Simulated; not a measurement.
# CsAu: energies, forces and stress near the listed structure

Aim: see how energy, forces, stress and gap of CsAu answer to further strains and shifts, distortions that keep the symmetry, other functionals. Nothing is relaxed unless a step says so.

Program: an electronic-structure code. Level of theory: DFT PBE, scalar-relativistic, plane waves, PAW. These are calculated values, not measurements.

1 further run of the same task is left out (set aside as unsound or not needed).

### Step 1. The system as given

The structure is cubic, space group Pm-3m (No. 221). Conventional cell: a = 4.258 Å, b = 4.258 Å, c = 4.258 Å, α = 90.00°, β = 90.00°, γ = 90.00°. Cs (site symmetry m-3m) has 8 Au at 3.69 Å as nearest neighbours. Au (site symmetry m-3m) is surrounded by 8 Cs at 3.69 Å.

Structure file:

```cif
data_structure
_symmetry_space_group_name_H-M 'P 1'
_symmetry_Int_Tables_number 1
_cell_length_a 4.2580
_cell_length_b 4.2580
_cell_length_c 4.2580
_cell_angle_alpha 90.000
_cell_angle_beta 90.000
_cell_angle_gamma 90.000
_cell_volume 77.20
loop_
_atom_site_label
_atom_site_type_symbol
_atom_site_fract_x
_atom_site_fract_y
_atom_site_fract_z
_atom_site_occupancy
Cs1 Cs 0.50000 0.50000 0.50000 1
Au1 Au 0.00000 0.00000 0.00000 1
```

The structure comes from the Crystallography Open Database.

### Step 2. A distortion of lower symmetry

What differs from the listed cell: strain xx, yy, zz, yz, xz, xy = -0.6, +2.4, -0.6, +0.0, +0.0, +0.0 %; atoms moved by 0.15 Å root mean square, at most 0.15 Å.

The input, input.yaml:

```yaml
crystal:
  lattice:
    - [4.232452, 0.0, 0.0]
    - [0.0, 4.360192, 0.0]
    - [0.0, 0.0, 4.232452]
  atoms:
    - { symbol: Cs, position: [0.5, 0.4647721935, 0.5] }
    - { symbol: Au, position: [0.0, 0.0352278065, 0.0] }
basis:
  ecutwfc: 420
kpoints:
  mp_grid: { grid: [6, 6, 6] }
hamiltonian:
  xc: pbe
scf:
  occupations: { method: gaussian, width: 0.02 }
output:
  forces: true
  stress: true
  eigenvalues: true
```

Command:

```console
> dft run input.yaml --threads 1 --pin off --max-ram 1331MiB --backend cpu --events-out ev --progress --plain --runs-dir out
```

The log of the run (excerpt; [...] marks lines left out):

```text
Warning: RAYON_NUM_THREADS=1 ignored (pool sized by the plan → 1); use --threads N
[...]
Pseudopotentials: kind: paw
Pseudopotential: Cs, paw, valence charge 9, recommended cutoff 420 eV (normal), Cs.paw
Pseudopotential: Au, paw, valence charge 19, recommended cutoff 420 eV (normal), Au.paw
Functional definition: PBE
[...]
Crystal: 2 atoms, lattice volume = 78.107 Å³
Basis set: ecut = 420 eV, 1535 PW (Γ), exchange–correlation on 60×60×60 points (8 copies of the dense FFT grid, shifted against one another)
Bands: 18, of which v1, the nominal top of the filled ones, is band 14 counted from 1 (13 counted from 0)
Symmetry: 8 space group operations
Space group: P4mm (ITA 99), of the structure as read, at distance tolerance 4.3e-5 Å
k-points: 40 of 216 (time reversal used)
[...]
SCF iter   1: F=—  HF=-18820.673260 eV  |F-HF|=—  |Δ(HF+E_count)|=         —  Δρ=8.05e-4  dr2=6.98e-4  ethr=1.77e-3  ⟨swp⟩=6.3  Hψ=3809  notcnv=0
[...]
SCF iter   6: F=-18820.674924 eV  HF=-18820.674924 eV  |F-HF|=2.32e-9  |Δ(HF+E_count)|=   1.18e-7  Δρ=2.65e-6  dr2=9.06e-9  ethr=3.57e-10  ⟨swp⟩=5.6  Hψ=3133  notcnv=0
[...]
SCF converged after 6 iterations
Free energy (F): -18820.674924 eV
[...]
E sigma→0 (E₀):  -18820.674924 eV
Fermi energy:    7.436508 eV
[...]
--- Forces (eV/Å), atoms counted from 1 ---
  atom   1  Cs     0.00000000     0.27907217     0.00000000
  atom   2  Au    -0.00000000    -0.27900914     0.00000000
[...]
--- Stress (GPa, compression-positive) ---
        1.358803       0.000000      -0.000000
        0.000000       0.764351      -0.000000
       -0.000000      -0.000000       1.358803
  P = ⅓ Tr σ = 1.1607 GPa (11.607 kbar)
--- Band table (eV; the first three rows and the last of 40) ---
  k-point 0: bands = ["-96.5442", "-48.0005", "-47.9978", "-47.9978", "-14.4680", "-1.0989", "-1.0277", "-1.0277", "4.0279", "4.4760", "4.5254", "4.8951", "4.8986", "4.8986", "10.7770", "11.0607", "13.5596", "13.5596"]
[...]
```

Run time: 2.2 s. Hardware: 1 thread of an x86-64 CPU, shared host; peak memory 0.45 GiB.

### Step 3. Changing settings: ecutwfc 400 eV, hubbard.sites [{species: Au, l: d, u_eff: 6.0}], hubbard.double_counting fll

Changes to input.yaml since step 2:

```diff
@@ -9,3 +9,3 @@
 basis:
-  ecutwfc: 420
+  ecutwfc: "400 eV"
 kpoints:
@@ -14,2 +14,3 @@
   xc: pbe
+  hubbard: { sites: [{ species: Au, l: d, u_eff: 6.0 }], double_counting: fll }
 scf:
@@ -18,3 +19,3 @@
   forces: true
+  eigenvalues: true
   stress: true
-  eigenvalues: true
```

Command:

```console
> dft run input.yaml --threads 1 --pin off --max-ram 1331MiB --backend cpu --events-out ev --progress --plain --runs-dir out
```

The log of the run (excerpt; [...] marks lines left out):

```text
Warning: basis.ecutwfc = 400 eV is below the records' recommended 420 eV, and the density's cutoff is lower with it unless basis.ecutrho_ratio is high enough to keep the records' density cutoff: compare with a run at a higher cutoff
Warning: RAYON_NUM_THREADS=1 ignored (pool sized by the plan → 1); use --threads N
Cs: projections on atomic orbitals take those of the free atom [Kr 4d10] 5s2 5p6 6s1, of charge +0.00 (hamiltonian.pseudopotentials.projection_atoms); the dataset's partial waves leave at most 8.5e-6 of an orbital's norm unspanned inside its sphere
Au: projections on atomic orbitals take those of the free atom [Kr 4d10 4f14] 5s2 5p6 5d10 6s1, of charge +0.00 (hamiltonian.pseudopotentials.projection_atoms); the dataset's partial waves leave at most 9.9e-5 of an orbital's norm unspanned inside its sphere
[...]
[... 2 set-up lines as earlier in the session ...]
[...]
k-points: 40 of 216 (time reversal used)
[...]
SCF iter   1: F=—  HF=-18823.087018 eV  |F-HF|=—  |Δ(HF+E_count)|=         —  Δρ=8.26e-2  dr2=9.27e0  ethr=3.10e-3  ⟨swp⟩=6.5  Hψ=3905  notcnv=0
[...]
SCF iter   8: F=-18820.536211 eV  HF=-18820.536211 eV  |F-HF|=1.60e-8  |Δ(HF+E_count)|=   5.31e-7  Δρ=3.60e-6  dr2=1.34e-8  ethr=3.57e-10  ⟨swp⟩=6.7  Hψ=3658  notcnv=0
[...]
SCF converged after 8 iterations
Free energy (F): -18820.536211 eV
[...]
E sigma→0 (E₀):  -18820.536211 eV
Fermi energy:    7.500480 eV
[...]
--- Forces (eV/Å), atoms counted from 1 ---
  atom   1  Cs     0.00000000     0.30207764     0.00000000
  atom   2  Au    -0.00000000    -0.30203873     0.00000000
[...]
--- Stress (GPa, compression-positive) ---
        1.721809       0.000000      -0.000000
        0.000000       1.059990      -0.000000
       -0.000000      -0.000000       1.721809
  P = ⅓ Tr σ = 1.5012 GPa (15.012 kbar)
--- Band table (eV; the first three rows and the last of 40) ---
  k-point 0: bands = ["-96.1883", "-47.6648", "-47.6618", "-47.6618", "-14.5260", "-1.1655", "-1.0900", "-1.0900", "1.7536", "1.8144", "2.1758", "2.1862", "2.1862", "4.0989", "10.7589", "11.0316", "13.6095", "13.6095"]
[...]
Occupation matrices written to <dir>
```

Run time: 3.6 s. Hardware: 1 thread of an x86-64 CPU, shared host; peak memory 0.45 GiB.

```tsv
run	ending	energy change	pressure (GPa)	gap (eV)	force (eV/Å)	cycles	time
step 2	converged	0	1.2	1.14	0.28	6	2.2 s
variant	converged	+69.4 meV/atom (U changed: no physical gain or loss)	1.5	1.06	0.30	8	3.6 s
```

Changing the cutoff and Hubbard U moves the energy by +69.4 meV/atom, and the pressure goes from 1.2 to 1.5 GPa, the gap on the mesh goes from 1.14 to 1.06 eV and the largest force goes from 0.28 to 0.30 eV/Å. The U term adds an energy of its own, so the shift says nothing about which run is better. The log warns that the cutoff is under what these potentials recommend, so the shift holds truncation error. Cost: 8 SCF cycles against 6, 3.6 s against 2.2 s.

### Step 4. Forces of step 2

Sizes of the forces (eV/Å): Cs1 0.28, Au2 0.28.

### Step 5. A distortion of lower symmetry

The change: strain xx, yy, zz, yz, xz, xy = +4.0, +4.0, +5.6, +2.0, +2.0, +1.8 %; atoms moved by 0.15 Å root mean square, at most 0.15 Å.

The input, input.yaml:

```yaml
crystal:
  lattice:
    - [4.42921418, 0.076644, 0.08516]
    - [0.076644, 4.42921418, 0.08516]
    - [0.08516, 0.08516, 4.49521318]
  atoms:
    - { symbol: Cs, position: [0.4750901792, 0.5249098208, 0.5] }
    - { symbol: Au, position: [0.0249098208, -0.0249098208, 0.0] }
basis:
  ecutwfc: 420
kpoints:
  mp_grid: { grid: [6, 6, 6] }
hamiltonian:
  xc: pbe
scf:
  occupations: { method: gaussian, width: 0.02 }
output:
  forces: true
  stress: true
  eigenvalues: true
  populations: true
```

Command:

```console
> dft run input.yaml --threads 1 --pin off --max-ram 1331MiB --backend cpu --events-out ev --progress --plain --runs-dir out
```

The log of the run (excerpt; [...] marks lines left out):

```text
Warning: RAYON_NUM_THREADS=1 ignored (pool sized by the plan → 1); use --threads N
[...]
[... 4 set-up lines as earlier in the session ...]
[...]
Crystal: 2 atoms, lattice volume = 88.097 Å³
Basis set: ecut = 420 eV, 1745 PW (Γ), exchange–correlation on 60×60×64 points (8 copies of the dense FFT grid, shifted against one another)
Bands: 18, of which v1, the nominal top of the filled ones, is band 14 counted from 1 (13 counted from 0)
Symmetry: 2 space group operations
Space group: C2 (ITA 5), of the structure as read, at distance tolerance 4.4e-5 Å
k-points: 68 of 216 (time reversal used)
[...]
SCF converged after 6 iterations
Free energy (F): -18820.692654 eV
[...]
E sigma→0 (E₀):  -18820.692654 eV
Fermi energy:    6.222700 eV
[...]
--- Forces (eV/Å), atoms counted from 1 ---
  atom   1  Cs     0.13803386    -0.13803386    -0.00000000
  atom   2  Au    -0.13790315     0.13790315     0.00000000
[...]
--- Stress (GPa, compression-positive) ---
       -0.143634      -0.318472      -0.119170
       -0.318472      -0.143634      -0.119170
       -0.119170      -0.119170      -0.261807
  P = ⅓ Tr σ = -0.1830 GPa (-1.830 kbar)
--- Band table (eV; the first three rows and the last of 68) ---
  k-point 0: bands = ["-97.5917", "-49.0547", "-49.0488", "-49.0384", "-15.8036", "-2.4584", "-2.4538", "-2.4296", "3.0606", "3.5298", "3.5533", "3.8051", "3.8286", "3.8733", "9.6088", "9.7219", "11.6893", "12.0129"]
[...]
--- Löwdin populations: 2 sites ---
  site symbol       q [e]
     0     Cs      8.3239
     1     Au     19.5971
  spilling = 0.002823 (of n_electrons = 28.000000)
```

It took 4.9 s on 1 thread of an x86-64 CPU, shared host; peak memory 0.5 GiB.

By site:

```tsv
atom	Löwdin electrons
Cs1	8.32
Au2	19.60
```

Sizes of the forces (eV/Å): Cs1 0.20, Au2 0.20.

### Step 6. Functional and cell changed: LDA

What differs from the listed cell: strain xx, yy, zz, yz, xz, xy = -3.7, -3.7, -3.7, +0.0, +0.0, +0.0 %.

The input, input.yaml:

```yaml
crystal:
  lattice:
    - [4.10134818, 0.0, 0.0]
    - [0.0, 4.10134818, 0.0]
    - [0.0, 0.0, 4.10134818]
  atoms:
    - { symbol: Cs, position: [0.5, 0.5, 0.5] }
    - { symbol: Au, position: [0.0, 0.0, 0.0] }
basis:
  ecutwfc: 420
kpoints:
  mp_grid: { grid: [6, 6, 6] }
hamiltonian:
  xc: lda
scf:
  occupations: { method: gaussian, width: 0.02 }
output:
  forces: true
  stress: true
  eigenvalues: true
```

Command:

```console
> dft run input.yaml --threads 1 --pin off --max-ram 1331MiB --backend cpu --events-out ev --progress --plain --runs-dir out
```

The log of the run (excerpt; [...] marks lines left out):

```text
Warning: RAYON_NUM_THREADS=1 ignored (pool sized by the plan → 1); use --threads N
[...]
[... 3 set-up lines as earlier in the session ...]
Functional definition: SPW92
[...]
Crystal: 2 atoms, lattice volume = 68.989 Å³
Basis set: ecut = 420 eV, 1357 PW (Γ)
Bands: 18, of which v1, the nominal top of the filled ones, is band 14 counted from 1 (13 counted from 0)
Symmetry: 48 space group operations
Space group: Pm-3m (ITA 221), of the structure as read, at distance tolerance 4.1e-5 Å
k-points: 20 of 216
[...]
SCF iter   1: F=—  HF=-18370.189254 eV  |F-HF|=—  |Δ(HF+E_count)|=         —  Δρ=3.93e-3  dr2=8.37e-3  ethr=1.77e-3  ⟨swp⟩=6.0  Hψ=1892  notcnv=0
[...]
SCF iter   6: F=-18370.187126 eV  HF=-18370.187126 eV  |F-HF|=1.49e-8  |Δ(HF+E_count)|=   8.46e-8  Δρ=5.82e-6  dr2=3.20e-8  ethr=3.57e-10  ⟨swp⟩=6.0  Hψ=1684  notcnv=0
[...]
SCF converged after 6 iterations
Free energy (F): -18370.187126 eV
[...]
E sigma→0 (E₀):  -18370.187126 eV
Fermi energy:    8.465705 eV
[...]
--- Forces (eV/Å), atoms counted from 1 ---
  atom   1  Cs    -0.00000000    -0.00000000    -0.00000000
  atom   2  Au     0.00000000    -0.00000000     0.00000000
[...]
--- Stress (GPa, compression-positive) ---
       -0.763945       0.000000       0.000000
       -0.000000      -0.763945       0.000000
        0.000000       0.000000      -0.763945
  P = ⅓ Tr σ = -0.7639 GPa (-7.639 kbar)
--- Band table (eV; the first three rows and the last of 20) ---
  k-point 0: bands = ["-95.8494", "-47.1709", "-47.1709", "-47.1709", "-13.3136", "0.2839", "0.2839", "0.2839", "4.6913", "5.2508", "5.2508", "5.7938", "5.7938", "5.7938", "12.0804", "12.0804", "14.8934", "14.8934"]
[...]
```

Wall time 0.88 s (1 thread of an x86-64 CPU, shared host); peak memory 0.4 GiB.

### Step 7. A change within the space group

What differs from the listed cell: strain xx, yy, zz, yz, xz, xy = -2.9, -2.9, -2.9, +0.0, +0.0, +0.0 %.

Changes to input.yaml since step 6:

```diff
@@ -2,5 +2,5 @@
   lattice:
-    - [4.10134818, 0.0, 0.0]
-    - [0.0, 4.10134818, 0.0]
-    - [0.0, 0.0, 4.10134818]
+    - [4.13247416, 0.0, 0.0]
+    - [0.0, 4.13247416, 0.0]
+    - [0.0, 0.0, 4.13247416]
   atoms:
@@ -13,3 +13,3 @@
 hamiltonian:
-  xc: lda
+  xc: pbe
 scf:
```

Command:

```console
> dft run input.yaml --threads 1 --pin off --max-ram 1331MiB --backend cpu --events-out ev --progress --plain --runs-dir out
```

The log of the run (excerpt; [...] marks lines left out):

```text
Warning: RAYON_NUM_THREADS=1 ignored (pool sized by the plan → 1); use --threads N
[...]
[... 4 set-up lines as earlier in the session ...]
[...]
Crystal: 2 atoms, lattice volume = 70.572 Å³
Basis set: ecut = 420 eV, 1357 PW (Γ), exchange–correlation on 60×60×60 points (8 copies of the dense FFT grid, shifted against one another)
Bands: 18, of which v1, the nominal top of the filled ones, is band 14 counted from 1 (13 counted from 0)
[... 2 set-up lines as earlier in the session ...]
k-points: 20 of 216
[...]
SCF iter   1: F=—  HF=-18820.640548 eV  |F-HF|=—  |Δ(HF+E_count)|=         —  Δρ=9.63e-4  dr2=1.39e-3  ethr=1.77e-3  ⟨swp⟩=6.1  Hψ=1880  notcnv=0
[...]
SCF iter   6: F=-18820.641750 eV  HF=-18820.641750 eV  |F-HF|=8.62e-10  |Δ(HF+E_count)|=   1.32e-7  Δρ=2.61e-6  dr2=7.44e-9  ethr=2.83e-10  ⟨swp⟩=2.1  Hψ=1312  notcnv=0
[...]
SCF converged after 6 iterations
Free energy (F): -18820.641750 eV
[...]
E sigma→0 (E₀):  -18820.641750 eV
Fermi energy:    8.674244 eV
[...]
--- Forces (eV/Å), atoms counted from 1 ---
  atom   1  Cs     0.00000000    -0.00000000     0.00000000
  atom   2  Au     0.00000000    -0.00000000     0.00000000
[...]
--- Stress (GPa, compression-positive) ---
        2.640384      -0.000000       0.000000
        0.000000       2.640384       0.000000
        0.000000       0.000000       2.640384
  P = ⅓ Tr σ = 2.6404 GPa (26.404 kbar)
--- Band table (eV; the first three rows and the last of 20) ---
  k-point 0: bands = ["-95.5223", "-46.9759", "-46.9759", "-46.9759", "-13.2545", "0.2451", "0.2451", "0.2451", "4.9523", "5.4188", "5.4188", "5.9236", "5.9236", "5.9236", "12.2505", "12.2505", "14.9941", "14.9941"]
[...]
```

It took 0.87 s on 1 thread of an x86-64 CPU, shared host; peak memory 0.4 GiB.

### Step 8. Changed: starting moments, ecutrho_ratio 4, lower_state_search full, spin_polarized true

The input, input.yaml:

```yaml
crystal:
  lattice:
    - [4.13247416, 0.0, 0.0]
    - [0.0, 4.13247416, 0.0]
    - [0.0, 0.0, 4.13247416]
  atoms:
    - { symbol: Cs, position: [0.5, 0.5, 0.5], spin: 2.0 }
    - { symbol: Au, position: [0.0, 0.0, 0.0], spin: 2.0 }
basis:
  ecutwfc: 420
  ecutrho_ratio: 4
kpoints:
  mp_grid: { grid: [6, 6, 6] }
hamiltonian:
  xc: pbe
scf:
  occupations: { method: gaussian, width: 0.02 }
  lower_state_search: full
output:
  forces: true
  eigenvalues: true
  stress: true
magnetization:
  spin_polarized: true
```

Command:

```console
> dft run input.yaml --threads 1 --pin off --max-ram 1331MiB --backend cpu --events-out ev --progress --plain --runs-dir out
```

The log of the run (excerpt; [...] marks lines left out):

```text
Warning: RAYON_NUM_THREADS=1 ignored (pool sized by the plan → 1); use --threads N
the run goes by scf.lower_state_search full: where its kind and settings allow, a search for a lower-energy state can add stability tests and further SCF calculations, which can take many times as long as the SCF (see the manual's entry of the key); standard usually adds fewer, off none
[...]
[... 4 set-up lines as earlier in the session ...]
[...]
Crystal: 2 atoms, lattice volume = 70.572 Å³
Basis set: ecut = 420 eV, 1357 PW (Γ), exchange–correlation on 60×60×60 points (8 copies of the dense FFT grid, shifted against one another)
Bands: 20, of which v1, the nominal top of the filled ones, is band 14 counted from 1 (13 counted from 0)
[... 2 set-up lines as earlier in the session ...]
[...]
WARN: the starting moments were not kept: the SCF closed with an absolute magnetisation of 1.1e-6 μB, where they sum to 4 μB in size (2 sites). That is at most 0.1 of that sum. Measured as dr2_m measures the in/out step, that magnetisation stands 1.5e-13 eV from none, at or under the [...]
SCF converged after 12 iterations
Magnetization: 0.0000 μB (14.0000 up, 14.0000 down)
Absolute magnetization: 0.0000 μB (∫|ρ↑−ρ↓|, with the PAW one-centre terms)
Spin contamination: 0.0000 ħ² per cell (⟨S²⟩ above its minimum at these occupations)
Per-site moments (μB) at R_I (Å): [(6.410626162863477e-8, 1.4762663862551382), (-3.9504243320081564e-7, 1.4762663862551382)]
Free energy (F): -18820.641750 eV
[...]
E sigma→0 (E₀):  -18820.641750 eV
Fermi energy:    8.674225 eV
[...]
--- Forces (eV/Å), atoms counted from 1 ---
  atom   1  Cs     0.00000000    -0.00000000     0.00000000
  atom   2  Au    -0.00000000    -0.00000000     0.00000000
[...]
--- Stress (GPa, compression-positive) ---
        2.640276       0.000000      -0.000000
        0.000000       2.640276       0.000000
        0.000000       0.000000       2.640276
  P = ⅓ Tr σ = 2.6403 GPa (26.403 kbar)
--- Band table (eV; the first three rows and the last of 40) ---
  k-point 0 ↑: bands = ["-95.5224", "-46.9760", "-46.9760", "-46.9760", "-13.2544", "0.2451", "0.2451", "0.2451", "4.9523", "5.4187", "5.4187", "5.9235", "5.9235", "5.9235", "12.2505", "12.2505", "14.9941", "14.9941", "14.9941", "16.8179"]
[...]
```

Wall time 42 s (1 thread of an x86-64 CPU, shared host); peak memory 0.74 GiB.

```tsv
run	ending	energy change	pressure (GPa)	gap (eV)	force (eV/Å)	cycles	time
step 7	converged	0	2.6	0.84	0.00	6	0.87 s
variant	converged	0.0 meV/atom	2.6	0.84	0.00	12	42 s
```

With the changed spin polarisation and search for lower states the energy stays within 0.5 meV/atom: no moment survives, so both runs end on the same non-magnetic state.

### Step 9. All points side by side

```
step                              case  energy (meV/atom)  pressure (GPa)  largest force (eV/Å)  gap on the mesh (eV)
   2    a distortion of lower symmetry               +0.0             1.2                  0.28                  1.14
   5    a distortion of lower symmetry               -8.9            -0.2                  0.20                  1.24
   6  functional and cell changed: LDA                n/a            -0.8                  0.00                  0.74
   7   a change within the space group              +16.6             2.6                  0.00                  0.84
```

Energies are counted from step 2, with the smearing taken to zero. Other atoms or functionals have another zero of energy (n/a). 

In words: Among the distorted cells of the listed formula and level the largest force, 0.28 eV/Å, comes in step 2, shared by 2 atoms. Among the distorted cells of the listed formula and level the gap runs from 0.84 eV to 1.24 eV. These runs have no spin-orbit coupling; with Au it would split and shift bands.
